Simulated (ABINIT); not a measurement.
Input of an ABINIT 10.8.3 (patched build) run:

run.abi

```
# Pseudopotentials
pp_dirpath "./"
pseudos "Lu.GGA_PBE-JTH.xml, K.GGA_PBE-JTH.xml, O.GGA_PBE-JTH.xml"

# Structure
acell 8.2687517713 8.2687517713 8.2687517713
rprim
     1.0000000000     0.0000000000     0.0000000000
     0.0000000000     1.0000000000     0.0000000000
     0.0000000000     0.0000000000     1.0000000000
ntypat 3
znucl 71 19 8
natom 5
typat 1 2 3 3 3
xred
     0.5121670000     0.4978150000     0.4865490000
     0.0015550000    -0.0019450000     0.0163230000
     0.0046680000     0.5003730000     0.5032990000
     0.4889620000    -0.0152330000     0.5001870000
     0.4995130000     0.4984370000     0.0121250000
chkprim 0
chksymtnons 0
tolsym 1.0e-6

# Plane-wave basis
ecut 23.0
pawecutdg 45.0
pawxcdev 0

# k points
kptopt 1
ngkpt 6 6 6
nshiftk 1
shiftk 0.0 0.0 0.0

# Exchange and correlation
ixc 11

# Bands and occupations
nband 32
occopt 3
tsmear 0.00183747

# SCF cycle
nstep 100
tolvrs 1.0e-9

# Output
iomode 3
prtwf 0
prtden 0
prteig 0
prtebands 0
enunit 1
prtvol 2
```

Potentials or basis: JTH PAW PBE v2.0.

Run with:

```console
$ abinit run.abi > log 2>&1
```

(1) What does it give for the band gap on the k mesh?

(2) What does it give for the pressure?

## Answers

(1) none (metal or under the smearing width).

(2) 0.5 GPa.

Timing: the PBE single point behind this (5 atoms in its input) took 25 min of wall time on one thread of Arm Neoverse V2. The host was shared, so the time is rough.
